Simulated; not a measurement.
Runs of the program on Cu3O2. The structure is tetragonal, space group I4/mmm (No. 139). The conventional cell has a = 4.046 Å, b = 4.046 Å, c = 7.347 Å, α = 90.00°, β = 90.00°, γ = 90.00°. Cu (site symmetry 4/mmm) has 4 O at 2.02 Å as nearest neighbours. Cu (site symmetry -4m2) has 2 O at 1.84 Å as nearest neighbours. Around O (site symmetry mmm) lie 4 Cu at 1.84 to 2.02 Å. The cell comes from a database or a generator and needn't be the stable form of this composition.

| task | level | cell | k mesh | cutoff (eV) | points for each segment of the path | gap on the mesh (eV) | pressure (GPa) | relaxed volume (Å³/atom) |
| --- | --- | --- | --- | --- | --- | --- | --- | --- |
| band structure | PBE | as given | 9 × 9 × 9 | 420 | 14 | none | 0.7 | - |
| relaxation of cell and atoms | r2SCAN | relaxed | 9 × 9 × 9 | 500 | - | none | 0.0 | 11.59 |
| band structure | PBEsol | as given | 9 × 9 × 9 | 420 | 14 | none | -6.2 | - |
| relaxation of cell and atoms | PBEsol | relaxed | 9 × 9 × 9 | 420 | - | none | 0.0 | (a) |
| relaxation of cell and atoms | PBE | relaxed | 9 × 9 × 9 | 420 | - | none | 0.0 | 12.14 |
| density of states | PBEsol | as given | 8 × 8 × 8 | 420 | - | none | -6.2 | - |

Alike in all rows: potentials or basis built-in PAW; no spin polarisation; smearing fermi-dirac 0.05 eV.

Question: Estimate the missing entries.

Answer: (a) 11.44.

Caveats: an odd number of electrons without spin polarisation forces a metal; a magnetic or distorted state may lie lower; the run has no spin polarisation; semilocal functionals often make such compounds metallic where correlation or magnetic order opens a gap, which also shifts bond lengths; the PAW data sets come from PBE, with cores solved anew for the run's functional, which leaves a small shift of forces and pressure (some runs); the plane-wave basis is chosen anew once the cell has moved, so the energies of steps on either side of that aren't comparable (some runs).

A k mesh can miss the band edges.

A gap of «none» marks a metal or a gap under the smearing width.

Not every run made on this cell is shown here.

Cost: 6 timed runs behind this (inputs of 5 atoms) took 13 to 80 s of wall time each (median 32 s), on 1 to 2 threads of Arm Neoverse V1 or Intel Xeon at 2.3 GHz. Of these: PBE band structure, 14 s on 2 threads; PBEsol band structure, 20 s on one thread; PBE cell relaxation, 44 s on 2 threads; PBEsol cell relaxation, 47 s on one thread; r2SCAN cell relaxation, 80 s on 2 threads. Launch command of the longest: `dft run input.yaml --threads 2 --pin off --max-ram 5632MiB --backend cpu --events-out ev --progress --plain --runs-dir out`. This isn't a like-for-like benchmark. The hosts were shared with other jobs. The program was a development build.
